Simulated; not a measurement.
# TiAl: a line through an energy map, part 2 of 2

Aim: follow the energy of TiAl (P4/mmm, No. 123; 2 atoms in the cell) along one coordinate, lattice constant c, with the other held at lattice constant a (and b) = 2.760 Å.

DFT PBEsol, scalar-relativistic, plane waves, PAW. Earlier steps stand in the parts before.

**7. Point (2.760 Å, 3.988 Å)**

input.yaml

```yaml
crystal:
  lattice:
    - [2.7601, 0.0, 0.0]
    - [0.0, 2.7601, 0.0]
    - [0.0, 0.0, 3.9882]
  atoms:
    - { symbol: Ti, position: [0.0, 0.0, 0.0] }
    - { symbol: Al, position: [0.5, 0.5, 0.5] }
basis:
  ecutwfc: 520.0
kpoints:
  mp_grid: { grid: [16, 16, 12] }
hamiltonian:
  xc: pbesol
scf:
  occupations: { method: gaussian, width: 0.15 }
output:
  forces: true
  stress: true
  eigenvalues: true
```

Run with:

```bash
$ dft run input.yaml --threads 1 --pin off --max-ram 2048MiB --backend cpu --events-out ev --progress --plain --runs-dir out
```

The log of the run, shortened:

```text
[...]
SCF converged after 6 iterations
Free energy (F): -2999.260513 eV
[...]
E sigma→0 (E₀):  -2999.250633 eV
Entropy (-TS):   -0.019759 eV (-9.879 meV/atom)
Fermi energy:    11.754285 eV
[...]
--- Forces (eV/Å), atoms counted from 1 ---
  atom   1  Ti    -0.00000000     0.00000000     0.00000000
  atom   2  Al     0.00000000    -0.00000000     0.00000000
[...]
--- Stress (GPa, compression-positive) ---
        4.933579       0.000000       0.000000
        0.000000       4.933579       0.000000
        0.000000       0.000000       4.822153
  P = ⅓ Tr σ = 4.8964 GPa (48.964 kbar)
--- Band table (eV; the first three rows and the last of 315) ---
  k-point 0: bands = ["-44.4618", "-20.9759", "-20.4809", "-20.4809", "2.4362", "9.7378", "10.8218", "11.4631", "14.1013", "14.1013", "15.3311", "18.4200"]
[...]
```

Run time: 3.8 s. Hardware: 1 thread of Intel Xeon 6975P-C (Granite Rapids), shared host; peak memory 0.49 GiB.

Energy on the map's scale: 9 meV/atom.

**8. Grid point (2.760 Å, 4.039 Å)**

input.yaml, as its differences from that of step 7:

```diff
@@ -4,3 +4,3 @@
     - [0.0, 2.7601, 0.0]
-    - [0.0, 0.0, 3.9882]
+    - [0.0, 0.0, 4.0387033694]
   atoms:
```

Run with:

```bash
$ dft run input.yaml --threads 1 --pin off --max-ram 2048MiB --backend cpu --events-out ev --progress --plain --runs-dir out
```

The log of the run, shortened:

```text
[...]
SCF converged after 6 iterations
Free energy (F): -2999.269090 eV
[...]
E sigma→0 (E₀):  -2999.259034 eV
Entropy (-TS):   -0.020112 eV (-10.056 meV/atom)
Fermi energy:    11.582666 eV
[...]
--- Forces (eV/Å), atoms counted from 1 ---
  atom   1  Ti    -0.00000000     0.00000000     0.00000000
  atom   2  Al     0.00000000     0.00000000     0.00000000
[...]
--- Stress (GPa, compression-positive) ---
        3.611490       0.000000       0.000000
        0.000000       3.611490       0.000000
        0.000000       0.000000       2.333054
  P = ⅓ Tr σ = 3.1853 GPa (31.853 kbar)
--- Band table (eV; the first three rows and the last of 315) ---
  k-point 0: bands = ["-44.6584", "-21.1695", "-20.6747", "-20.6747", "2.3095", "9.5612", "10.6684", "11.1400", "13.9264", "13.9264", "15.1506", "18.0013"]
[...]
```

It took 3.6 s on 1 thread of Intel Xeon 6975P-C (Granite Rapids), shared host; peak memory 0.48 GiB.

Energy on the map's scale: 4.4 meV/atom.

**9. Point (2.760 Å, 4.089 Å)**

input.yaml, as its differences from that of step 8:

```diff
@@ -4,3 +4,3 @@
     - [0.0, 2.7601, 0.0]
-    - [0.0, 0.0, 4.0387033694]
+    - [0.0, 0.0, 4.0892]
   atoms:
```

Run with:

```bash
$ dft run input.yaml --threads 1 --pin off --max-ram 2048MiB --backend cpu --events-out ev --progress --plain --runs-dir out
```

The log of the run, shortened:

```text
[...]
SCF converged after 6 iterations
Free energy (F): -2999.271781 eV
[...]
E sigma→0 (E₀):  -2999.261499 eV
Entropy (-TS):   -0.020563 eV (-10.281 meV/atom)
Fermi energy:    11.417016 eV
[...]
--- Forces (eV/Å), atoms counted from 1 ---
  atom   1  Ti    -0.00000000     0.00000000     0.00000000
  atom   2  Al     0.00000000     0.00000000     0.00000000
[...]
--- Stress (GPa, compression-positive) ---
        2.394782       0.000000       0.000000
        0.000000       2.394782       0.000000
        0.000000       0.000000      -0.075770
  P = ⅓ Tr σ = 1.5713 GPa (15.713 kbar)
--- Band table (eV; the first three rows and the last of 315) ---
  k-point 0: bands = ["-44.8487", "-21.3566", "-20.8625", "-20.8625", "2.1860", "9.3874", "10.5180", "10.8289", "13.7574", "13.7574", "14.9749", "17.5924"]
[...]
```

Run time: 4.9 s. Hardware: 1 thread of Intel Xeon 6975P-C (Granite Rapids), shared host; peak memory 0.5 GiB.

That is 3.0 meV/atom from the zero.

**10. Grid point (2.760 Å, 4.140 Å)**

input.yaml, as its differences from that of step 9:

```diff
@@ -4,3 +4,3 @@
     - [0.0, 2.7601, 0.0]
-    - [0.0, 0.0, 4.0892]
+    - [0.0, 0.0, 4.1397]
   atoms:
@@ -20 +20,5 @@
   eigenvalues: true
+  write_density: true
+  write_potential: true
+  elf: true
+  volumetric_format: npy
```

Run with:

```bash
$ dft run input.yaml --threads 1 --pin off --max-ram 2048MiB --backend cpu --events-out ev --progress --plain --runs-dir out
```

The log of the run, shortened:

```text
Warning: RAYON_NUM_THREADS=1 ignored (pool sized by the plan → 1); use --threads N
[...]
[... 4 set-up lines as earlier in the session ...]
[...]
Crystal: 2 atoms, lattice volume = 31.537 Å³
Basis set: ecut = 520 eV, 839 PW (Γ), exchange–correlation on 48×48×64 points (8 copies of the dense FFT grid, shifted against one another)
Bands: 12, of which v1, the nominal top of the filled ones, is band 8 counted from 1 (7 counted from 0)
[... 1 set-up line as earlier in the session ...]
Space group: P4/mmm (ITA 123), of the structure as read, at distance tolerance 3.2e-5 Å
k-points: 315 of 3072
[...]
SCF iter   1: F=—  HF=-2999.270502 eV  |F-HF|=—  |Δ(HF+E_count)|=         —  Δρ=4.86e-3  dr2=4.91e-3  ethr=1.77e-3  ⟨swp⟩=4.9  Hψ=18830  notcnv=0
[...]
SCF iter   6: F=-2999.268821 eV  HF=-2999.268821 eV  |F-HF|=2.67e-10  |Δ(HF+E_count)|=   3.70e-9  Δρ=2.23e-6  dr2=9.48e-10  ethr=6.67e-10  ⟨swp⟩=6.6  Hψ=16402  notcnv=0
[...]
SCF converged after 6 iterations
Free energy (F): -2999.268821 eV
[...]
E sigma→0 (E₀):  -2999.258282 eV
Entropy (-TS):   -0.021078 eV (-10.539 meV/atom)
Fermi energy:    11.256272 eV
[...]
--- Forces (eV/Å), atoms counted from 1 ---
  atom   1  Ti     0.00000000     0.00000000     0.00000000
  atom   2  Al     0.00000000    -0.00000000     0.00000000
[...]
--- Stress (GPa, compression-positive) ---
        1.263912       0.000000       0.000000
        0.000000       1.263912       0.000000
        0.000000       0.000000      -2.367167
  P = ⅓ Tr σ = 0.0536 GPa (0.536 kbar)
--- Band table (eV; the first three rows and the last of 315) ---
  k-point 0: bands = ["-45.0334", "-21.5378", "-21.0451", "-21.0451", "2.0656", "9.2161", "10.3701", "10.5294", "13.5938", "13.5938", "14.8033", "17.1933"]
[...]
```

Wall time 4.8 s (1 thread of Intel Xeon 6975P-C (Granite Rapids), shared host); peak memory 0.48 GiB.

Density in a lattice plane of the grid's cell (edges 2.76 and 4.14 Å, at 0.000 of the third edge), which holds Ti.

Ten even steps from '0' (0.14 e/Å³) to '9' (10.22 e/Å³):
```
9864100000001468
6642100000001246
3210000000000012
0000000000000000
0000000000000000
0000000000000000
0000000000000000
0000000000000000
0000000000000000
0000000000000000
0000000000000000
0000000000000000
0000000000000000
0000000000000000
0000000000000000
0000000000000000
3210000000000012
6642100000001246
9864100000001468
9975200000002579
```
Columns run along the first of these edges and rows up along the second, over one cell in 16 and 20 even steps from the bottom left corner. Atoms in the plane (fractional): Ti at (0.00, 0.00).

ELF in the same plane.

Values, 12 rows by 8 columns:
```
0.39 0.60 0.50 0.22 0.33 0.22 0.50 0.60
0.55 0.44 0.21 0.25 0.45 0.25 0.21 0.44
0.11 0.10 0.18 0.43 0.59 0.43 0.18 0.10
0.15 0.22 0.40 0.60 0.67 0.60 0.40 0.22
0.32 0.38 0.51 0.64 0.69 0.64 0.51 0.38
0.37 0.42 0.54 0.65 0.70 0.65 0.54 0.42
0.32 0.38 0.51 0.64 0.69 0.64 0.51 0.38
0.15 0.22 0.40 0.60 0.67 0.60 0.40 0.22
0.11 0.10 0.18 0.43 0.59 0.43 0.18 0.10
0.55 0.44 0.21 0.25 0.45 0.25 0.21 0.44
0.39 0.60 0.50 0.22 0.33 0.22 0.50 0.60
0.00 0.39 0.61 0.25 0.29 0.25 0.61 0.39
```
Columns run along the first of these edges and rows up along the second, over one cell in 8 and 12 even steps from the bottom left corner. Atoms in the plane (fractional): Ti at (0.00, 0.00).

Both are smooth fields of the valence electrons: close to the nuclei they are not physical.

Maxima of ELF outside the ion cores: 0.77 beside Al, off the lines to its neighbours, 1.1 Å from Al; 0.70 on the Al–Al line, 1.4 Å from Al.

That is 4.5 meV/atom from the zero.

**11. Grid point (2.760 Å, 4.241 Å)**

input.yaml, as its differences from that of step 10:

```diff
@@ -4,3 +4,3 @@
     - [0.0, 2.7601, 0.0]
-    - [0.0, 0.0, 4.1397]
+    - [0.0, 0.0, 4.2406]
   atoms:
@@ -20,5 +20 @@
   eigenvalues: true
-  write_density: true
-  write_potential: true
-  elf: true
-  volumetric_format: npy
```

Run with:

```bash
$ dft run input.yaml --threads 1 --pin off --max-ram 2048MiB --backend cpu --events-out ev --progress --plain --runs-dir out
```

The log of the run, shortened:

```text
[...]
SCF converged after 6 iterations
Free energy (F): -2999.247197 eV
[...]
E sigma→0 (E₀):  -2999.236285 eV
Entropy (-TS):   -0.021824 eV (-10.912 meV/atom)
Fermi energy:    10.948737 eV
[...]
--- Forces (eV/Å), atoms counted from 1 ---
  atom   1  Ti    -0.00000000    -0.00000000     0.00000000
  atom   2  Al     0.00000000     0.00000000     0.00000000
[...]
--- Stress (GPa, compression-positive) ---
       -0.760082       0.000000       0.000000
        0.000000      -0.760082       0.000000
        0.000000       0.000000      -6.568587
  P = ⅓ Tr σ = -2.6963 GPa (-26.963 kbar)
--- Band table (eV; the first three rows and the last of 315) ---
  k-point 0: bands = ["-45.3878", "-21.8850", "-21.3961", "-21.3961", "1.8336", "8.8804", "9.9633", "10.0817", "13.2806", "13.2806", "14.4719", "16.4246"]
[...]
```

It took 3.9 s on 1 thread of Intel Xeon 6975P-C (Granite Rapids), shared host; peak memory 0.49 GiB.

On the map this point reads 15 meV/atom.

**12. Results**

The summary covers parts 1 to 2.

```
lattice constant c (Å)  step  energy (meV/atom)  slope (meV/atom per Å)  pressure (GPa)
                 3.837     3                 40                    −293            10.6
                 3.887     4                 26                    −234             8.6
                 3.938     5                 16                    −175             6.7
                 3.988     7                  9                    −115             4.9
                 4.039     8                4.4                     −55             3.2
                 4.089     9                3.0                       2             1.6
                 4.140    10                4.5                      56             0.1
                 4.190     –                  9                     108            −1.4
                 4.241    11                 15                     156            −2.7
```

Energies count from the relaxed crystal. Rows without a step come from runs not printed here or follow by symmetry. Slopes come from the forces (and the stress, where the cell changes), not from differences of energies.

```tsv
run	outcome
step 6, run with xc_grid 1, scf.algorithm density_mixing (against step 5)	0.0 meV/atom
```

In words: Along the line the energy is lowest at 4.089 Å, 3.0 meV/atom from the zero. Energies and slopes round the minimum, fitted together, put the minimum at 4.0877 Å, with a curvature of about 1100 meV/atom per Å². The highest point computed, at 3.837 Å, lies 37 meV/atom above the lowest. This is one cut through a surface in two coordinates; the map's lowest point lies off it.
